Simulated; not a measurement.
# C₄H₁₂BN: single points with varied inputs, part 2 of 2

Gaussian basis; the settings change from run to run. The steps go on from the part before.

### 7 RPBE/def2-TZVP

Options: D3(BJ) with three-body dispersion, high accuracy.

The input, in.yaml:

```yaml
crystal:
  periodic: [false, false, false]
  atoms:
    - {symbol: B, position_ang: [-1.618567, -0.933222, -0.830341]}
    - {symbol: N, position_ang: [-0.565998, -0.588933, 0.000978]}
    - {symbol: C, position_ang: [0.813543, -0.937363, -0.326694]}
    - {symbol: C, position_ang: [1.442123, -0.027355, -1.367465]}
    - {symbol: C, position_ang: [-0.756473, 0.122548, 1.253563]}
    - {symbol: C, position_ang: [-0.140787, 1.510466, 1.287836]}
    - {symbol: H, position_ang: [-2.733659, -0.617152, -0.527322]}
    - {symbol: H, position_ang: [-1.387313, -1.545856, -1.834780]}
    - {symbol: H, position_ang: [1.404393, -0.920922, 0.595007]}
    - {symbol: H, position_ang: [0.832445, -1.966725, -0.692589]}
    - {symbol: H, position_ang: [2.468735, -0.339158, -1.576964]}
    - {symbol: H, position_ang: [1.461294, 1.012375, -1.036814]}
    - {symbol: H, position_ang: [0.875089, -0.074451, -2.299484]}
    - {symbol: H, position_ang: [-1.831702, 0.192617, 1.424775]}
    - {symbol: H, position_ang: [-0.339339, -0.479750, 2.071238]}
    - {symbol: H, position_ang: [-0.540366, 2.131680, 0.483084]}
    - {symbol: H, position_ang: [-0.367227, 1.995217, 2.240516]}
    - {symbol: H, position_ang: [0.946307, 1.477285, 1.187156]}
basis:
  gaussian: {orbitals: def2-TZVP}
hamiltonian: {xc: {name: RPBE}, dispersion: d3bjatm}
accuracy: high
output: {forces: true}
```

Command:

```sh
$ dft run in.yaml --threads 4 --pin off --events-out ev --progress --plain --max-ram 11315MiB
```

Standard output:

```text
Functional definition: RPBE
  name "RPBE"
  cite "Hammer, Hansen & Nørskov, Phys. Rev. B 59, 7413 (1999) doi:10.1103/PhysRevB.59.7413"
  cite "Perdew, Burke & Ernzerhof, Phys. Rev. Lett. 77, 3865 (1996) doi:10.1103/PhysRevLett.77.3865"
  parameter kappa = 0.804
  parameter beta = 0.06672455060314922
  exchange = rpbe_x(kappa = kappa, mu = beta*pi^2/3)
  correlation = pbe_c(beta = beta)
4990 factors; integrals over basis functions are off by at most 1.6e-8 eV
mean field evaluation 1: about -6494.6318 eV, gradient 8.9e1 eV
mean field evaluation 2: about -6443.8789 eV, gradient 1.6e2 eV
mean field evaluation 4: about -6513.1091 eV, gradient 1.4e1 eV
mean field evaluation 8: about -6513.4868 eV, gradient 3.4e-1 eV
mean field evaluation 16: about -6513.4871 eV, gradient 5.6e-5 eV
mean field -6513.48709571 eV, -239.3662357674 hartree, gradient 7.4e-8 eV, S^2 0.000000; 0 other end points of the search recorded, 0 dependent functions left out
the calculation of the forces begins
reference -6513.48710067 eV, -239.3662359495 hartree; 24, 24 occupied and 234, 234 virtual orbitals, 4990 factors
Total energy: -6515.18833453 eV, -239.4287551408 hartree
Atom 0 at    -1.618567    -0.933222    -0.830341 Å, force    -0.294327    -0.101672    -0.247340 eV/Å
Atom 1 at    -0.565998    -0.588933     0.000978 Å, force    -0.006619     0.001017     0.004131 eV/Å
Atom 2 at     0.813543    -0.937363    -0.326694 Å, force     0.194270    -0.126505     0.061040 eV/Å
Atom 3 at     1.442123    -0.027355    -1.367465 Å, force     0.038291     0.102353    -0.088878 eV/Å
Atom 4 at    -0.756473     0.122548     1.253563 Å, force    -0.086227     0.012169     0.198480 eV/Å
Atom 5 at    -0.140787     1.510466     1.287836 Å, force     0.082534     0.116597    -0.004823 eV/Å
Atom 6 at    -2.733659    -0.617152    -0.527322 Å, force    -0.134625     0.046419     0.044359 eV/Å
Atom 7 at    -1.387313    -1.545856    -1.834780 Å, force     0.039764    -0.071141    -0.117595 eV/Å
Atom 8 at     1.404393    -0.920922     0.595007 Å, force     0.120157     0.019651     0.186188 eV/Å
Atom 9 at     0.832445    -1.966725    -0.692589 Å, force    -0.010873    -0.211102    -0.087415 eV/Å
Atom 10 at     2.468735    -0.339158    -1.576964 Å, force     0.235049    -0.077866    -0.042327 eV/Å
Atom 11 at     1.461294     1.012375    -1.036814 Å, force    -0.002807     0.210885     0.077530 eV/Å
Atom 12 at     0.875089    -0.074451    -2.299484 Å, force    -0.132565    -0.017805    -0.190468 eV/Å
Atom 13 at    -1.831702     0.192617     1.424775 Å, force    -0.221806     0.015432     0.022704 eV/Å
Atom 14 at    -0.339339    -0.479750     2.071238 Å, force     0.104873    -0.128500     0.172017 eV/Å
Atom 15 at    -0.540366     2.131680     0.483084 Å, force    -0.087805     0.123485    -0.179591 eV/Å
Atom 16 at    -0.367227     1.995217     2.240516 Å, force    -0.057544     0.105123     0.220233 eV/Å
Atom 17 at     0.946307     1.477285     1.187156 Å, force     0.220261    -0.018541    -0.028245 eV/Å
Dipole moment:     0.341403     0.127664     0.258795 e Å
```

Wall time 16 s (4 threads of Intel Xeon Platinum 8375C at 2.90GHz, shared host); peak memory 2.1 GiB.

Largest force 0.398 eV/Å, dipole 2.15 D.

### 8 wB97/def2-SVPD

This run has density fitting with def2-universal-jkfit.

Changes to in.yaml since step 7:

```diff
@@ -22,5 +22,4 @@
 basis:
-  gaussian: {orbitals: def2-TZVP}
-hamiltonian: {xc: {name: RPBE}, dispersion: d3bjatm}
-accuracy: high
+  gaussian: {orbitals: def2-SVPD, fitting: {mean_field: def2-universal-jkfit}}
+hamiltonian: {xc: {name: wB97}}
 output: {forces: true}
```

Same command.

Standard output:

```text
Functional definition: wB97
  name "wB97"
  cite "Chai & Head-Gordon, J. Chem. Phys. 128, 084106 (2008) doi:10.1063/1.2834918"
  cite "Becke, J. Chem. Phys. 107, 8554 (1997) doi:10.1063/1.475007"
  parameter omega = 0.4/bohr
  parameter cx1 = 1.13116
  parameter cx2 = -2.74915
  parameter cx3 = 12.0900
  parameter cx4 = -5.71642
  parameter css1 = -2.55352
  parameter css2 = 11.8926
  parameter css3 = -26.9452
  parameter css4 = 17.0927
  parameter cos1 = 3.99051
  parameter cos2 = -17.0066
  parameter cos3 = 1.07292
  parameter cos4 = 8.88211
  # The coefficients of nought are those of the uniform gas.
  exchange = spin_sum(e_x_unif_sr(omega)*poly(b97_u_x, 1, cx1, cx2, cx3, cx4)) + exact_x_lr(omega)
  correlation = spin_sum(e_c_pw_same_spin*poly(b97_u_same, 1, css1, css2, css3, css4))
      + integral(e_c_pw_opposite_spin*poly(b97_u_opposite, 1, cos1, cos2, cos3, cos4))
668 factors; integrals over basis functions are off by at most 2.5e-1 eV
668 factors; integrals over basis functions are off by at most 2.0e-4 eV
mean field evaluation 1: about -6502.0582 eV, gradient 3.7e1 eV
mean field evaluation 2: about -6503.8006 eV, gradient 2.7e1 eV
mean field evaluation 4: about -6505.3897 eV, gradient 1.9e0 eV
mean field evaluation 8: about -6505.4038 eV, gradient 6.9e-2 eV
mean field evaluation 16: about -6505.4038 eV, gradient 1.4e-5 eV
mean field -6505.40379580 eV, -239.0691799745 hartree, gradient 1.5e-5 eV, S^2 0.000000; 0 other end points of the search recorded, 0 dependent functions left out
the calculation of the forces begins
reference -6505.40378314 eV, -239.0691795094 hartree; 24, 24 occupied and 192, 192 virtual orbitals, 668 factors
Total energy: -6505.40378314 eV, -239.0691795094 hartree
Atom 0 at    -1.618567    -0.933222    -0.830341 Å, force    -0.092940    -0.026476    -0.076038 eV/Å
Atom 1 at    -0.565998    -0.588933     0.000978 Å, force     0.128353     0.016678     0.075194 eV/Å
Atom 2 at     0.813543    -0.937363    -0.326694 Å, force    -0.075853     0.096931    -0.070154 eV/Å
Atom 3 at     1.442123    -0.027355    -1.367465 Å, force    -0.002894    -0.067492     0.051175 eV/Å
Atom 4 at    -0.756473     0.122548     1.253563 Å, force     0.052175     0.060497    -0.044234 eV/Å
Atom 5 at    -0.140787     1.510466     1.287836 Å, force    -0.049465    -0.059484     0.014680 eV/Å
Atom 6 at    -2.733659    -0.617152    -0.527322 Å, force    -0.261713     0.064847     0.059044 eV/Å
Atom 7 at    -1.387313    -1.545856    -1.834780 Å, force     0.051242    -0.143276    -0.242577 eV/Å
Atom 8 at     1.404393    -0.920922     0.595007 Å, force     0.160156    -0.009041     0.243035 eV/Å
Atom 9 at     0.832445    -1.966725    -0.692589 Å, force     0.029886    -0.277148    -0.084398 eV/Å
Atom 10 at     2.468735    -0.339158    -1.576964 Å, force     0.269794    -0.075534    -0.060504 eV/Å
Atom 11 at     1.461294     1.012375    -1.036814 Å, force    -0.005231     0.295343     0.113722 eV/Å
Atom 12 at     0.875089    -0.074451    -2.299484 Å, force    -0.157362    -0.015588    -0.253154 eV/Å
Atom 13 at    -1.831702     0.192617     1.424775 Å, force    -0.284698     0.029460     0.081236 eV/Å
Atom 14 at    -0.339339    -0.479750     2.071238 Å, force     0.088737    -0.151826     0.210818 eV/Å
Atom 15 at    -0.540366     2.131680     0.483084 Å, force    -0.115039     0.158866    -0.225181 eV/Å
Atom 16 at    -0.367227     1.995217     2.240516 Å, force    -0.050909     0.128891     0.240659 eV/Å
Atom 17 at     0.946307     1.477285     1.187156 Å, force     0.315762    -0.025647    -0.033324 eV/Å
Dipole moment:     0.306403     0.113991     0.233068 e Å
```

It took 5.5 s on 4 threads of Intel Xeon Platinum 8375C at 2.90GHz, shared host.

Largest force 0.319 eV/Å, dipole 1.93 D.

### 9 rPW86-PBE/aug-cc-pVTZ

Options: a point charge of -1.00 e beside it.

Changes to in.yaml since step 8:

```diff
@@ -22,4 +22,3 @@
 basis:
-  gaussian: {orbitals: def2-SVPD, fitting: {mean_field: def2-universal-jkfit}}
-hamiltonian: {xc: {name: wB97}}
-output: {forces: true}
+  gaussian: {orbitals: aug-cc-pVTZ, point_charges: [{charge: -1.00, position_ang: [7.143, 0.506, 0.252]}]}
+hamiltonian: {xc: {name: rPW86-PBE}}
```

Same command.

Standard output:

```text
Functional definition: rPW86-PBE
  name "rPW86-PBE"
  cite "Murray, Lee & Langreth, J. Chem. Theory Comput. 5, 2754 (2009) doi:10.1021/ct900365q"
  cite "Perdew, Burke & Ernzerhof, Phys. Rev. Lett. 77, 3865 (1996) doi:10.1103/PhysRevLett.77.3865"
  parent pbe
  exchange = rpw86_x
  correlation = pbe_c
1996 factors; their error is unknown
mean field evaluation 1: about -6503.0380 eV, gradient 1.0e2 eV
mean field evaluation 2: about -6396.0356 eV, gradient 2.2e2 eV
mean field evaluation 4: about -6526.7830 eV, gradient 3.1e1 eV
mean field evaluation 8: about -6528.6441 eV, gradient 1.1e-1 eV
mean field evaluation 16: about -6528.5781 eV, gradient 9.8e-4 eV
mean field -6528.57814354 eV, -239.9208215457 hartree, gradient 4.5e-5 eV, S^2 0.000000; 0 other end points of the search recorded, 0 dependent functions left out
reference -6528.57833400 eV, -239.9208285452 hartree; 24, 24 occupied and 528, 528 virtual orbitals, 1996 factors
Total energy: -6528.57833400 eV, -239.9208285452 hartree
```

It took 15 s on 4 threads of Intel Xeon Platinum 8375C at 2.90GHz, shared host; peak memory 1.5 GiB.

### 10 LC-wPBE/def2-SVPD

This run has density fitting with cc-pVTZ-jkfit, finite nuclei, high accuracy.

Changes to in.yaml since step 9:

```diff
@@ -22,3 +22,5 @@
 basis:
-  gaussian: {orbitals: aug-cc-pVTZ, point_charges: [{charge: -1.00, position_ang: [7.143, 0.506, 0.252]}]}
-hamiltonian: {xc: {name: rPW86-PBE}}
+  gaussian: {orbitals: def2-SVPD, fitting: {mean_field: cc-pVTZ-jkfit}, nuclear_model: gaussian}
+hamiltonian: {xc: {name: LC-wPBE}}
+accuracy: high
+output: {forces: true}
```

Launched as before.

Standard output:

```text
Functional definition: LC-wPBE
  name "LC-wPBE"
  cite "Vydrov & Scuseria, J. Chem. Phys. 125, 234109 (2006) doi:10.1063/1.2409292"
  cite "Heyd & Scuseria, J. Chem. Phys. 120, 7274 (2004) doi:10.1063/1.1668634"
  cite "Ernzerhof & Perdew, J. Chem. Phys. 109, 3313 (1998) doi:10.1063/1.476928"
  cite "Perdew, Burke & Ernzerhof, Phys. Rev. Lett. 77, 3865 (1996) doi:10.1103/PhysRevLett.77.3865"
  parent pbe
  parameter omega = 0.4/bohr
  exchange = pbe_x_sr(omega) + exact_x_lr(omega)
  correlation = pbe_c
834 factors; integrals over basis functions are off by at most 1.1e-1 eV
834 factors; integrals over basis functions are off by at most 4.4e-4 eV
mean field evaluation 1: about -6498.9260 eV, gradient 4.0e1 eV
mean field evaluation 2: about -6500.7772 eV, gradient 3.0e1 eV
mean field evaluation 4: about -6502.7360 eV, gradient 2.1e0 eV
mean field evaluation 8: about -6502.7529 eV, gradient 6.9e-2 eV
mean field evaluation 16: about -6502.7529 eV, gradient 1.7e-5 eV
mean field -6502.75292706 eV, -238.9717623453 hartree, gradient 5.3e-8 eV, S^2 0.000000; 0 other end points of the search recorded, 0 dependent functions left out
the calculation of the forces begins
reference -6502.75292706 eV, -238.9717623453 hartree; 24, 24 occupied and 192, 192 virtual orbitals, 834 factors
Total energy: -6502.75292706 eV, -238.9717623453 hartree
Atom 0 at    -1.618567    -0.933222    -0.830341 Å, force     0.102471     0.032278     0.083935 eV/Å
Atom 1 at    -0.565998    -0.588933     0.000978 Å, force     0.048082    -0.008944    -0.000719 eV/Å
Atom 2 at     0.813543    -0.937363    -0.326694 Å, force    -0.095781     0.138695    -0.097532 eV/Å
Atom 3 at     1.442123    -0.027355    -1.367465 Å, force    -0.036035    -0.084823     0.076784 eV/Å
Atom 4 at    -0.756473     0.122548     1.253563 Å, force     0.077544     0.083667    -0.091604 eV/Å
Atom 5 at    -0.140787     1.510466     1.287836 Å, force    -0.066719    -0.103668     0.006622 eV/Å
Atom 6 at    -2.733659    -0.617152    -0.527322 Å, force    -0.182854     0.040171     0.034565 eV/Å
Atom 7 at    -1.387313    -1.545856    -1.834780 Å, force     0.023163    -0.096965    -0.163694 eV/Å
Atom 8 at     1.404393    -0.920922     0.595007 Å, force     0.089159    -0.009837     0.140116 eV/Å
Atom 9 at     0.832445    -1.966725    -0.692589 Å, force     0.016505    -0.164409    -0.041790 eV/Å
Atom 10 at     2.468735    -0.339158    -1.576964 Å, force     0.164314    -0.048598    -0.034771 eV/Å
Atom 11 at     1.461294     1.012375    -1.036814 Å, force     0.001368     0.160158     0.056871 eV/Å
Atom 12 at     0.875089    -0.074451    -2.299484 Å, force    -0.090393    -0.010417    -0.148226 eV/Å
Atom 13 at    -1.831702     0.192617     1.424775 Å, force    -0.167251     0.014560     0.051575 eV/Å
Atom 14 at    -0.339339    -0.479750     2.071238 Å, force     0.041443    -0.094102     0.118196 eV/Å
Atom 15 at    -0.540366     2.131680     0.483084 Å, force    -0.071609     0.093804    -0.128108 eV/Å
Atom 16 at    -0.367227     1.995217     2.240516 Å, force    -0.033331     0.074996     0.144597 eV/Å
Atom 17 at     0.946307     1.477285     1.187156 Å, force     0.179927    -0.016565    -0.006815 eV/Å
Dipole moment:     0.320089     0.120345     0.242974 e Å
```

Wall time 5.5 s (4 threads of Intel Xeon Platinum 8375C at 2.90GHz, shared host).

Largest force 0.195 eV/Å, dipole 2.01 D.

### 11 The runs in one table

```csv
level,charge,multiplicity,geometry,functions,energy (eV),time
revPBE0/def2-mTZVPP,0,1,"relaxed, point charge",179,-6511.226,4.2 s
revPBE/cc-pVTZ,0,1,relaxed,348,-6510.942,3.4 s
B97/def2-TZVPD,0,1,shaken,330,-6507.896,12 s
PBEsol/x2c-TZVPPall,0,1,scaled,354,-6474.364,3.3 s
HSE06/6-31G,0,1,relaxed,78,-6500.959,1.1 s
RPBE/def2-TZVP,0,1,relaxed,258,-6515.188,16 s
wB97/def2-SVPD,0,1,relaxed,216,-6505.404,5.5 s
rPW86-PBE/aug-cc-pVTZ,0,1,"relaxed, point charge",552,-6528.578,15 s
LC-wPBE/def2-SVPD,0,1,relaxed,216,-6502.753,5.5 s
```

### 12 Summary of results

This closing draws on all 2 parts.

```
                                         quantity                 value
                                             runs                     9
                                         quickest    HSE06/6-31G, 1.1 s
                                          slowest  RPBE/def2-TZVP, 16 s
spread of total energies, same state and geometry               14.2 eV
                  dipole, same state and geometry        1.93 to 2.16 D
```

Run time spans a factor of 15, from HSE06/6-31G to RPBE/def2-TZVP. The jobs differ in tasks and options as well as level. The totals spread over 14 eV; they can't be compared across methods or bases. At the PBE0-D4/def2-TZVP geometry and in the same state, the sound runs without point charges leave forces up to 0.58 eV/Å (revPBE/cc-pVTZ), against 13.8 eV/Å where the atoms were moved. At that geometry and state the dipole changes by 12 % between the lowest and highest value.
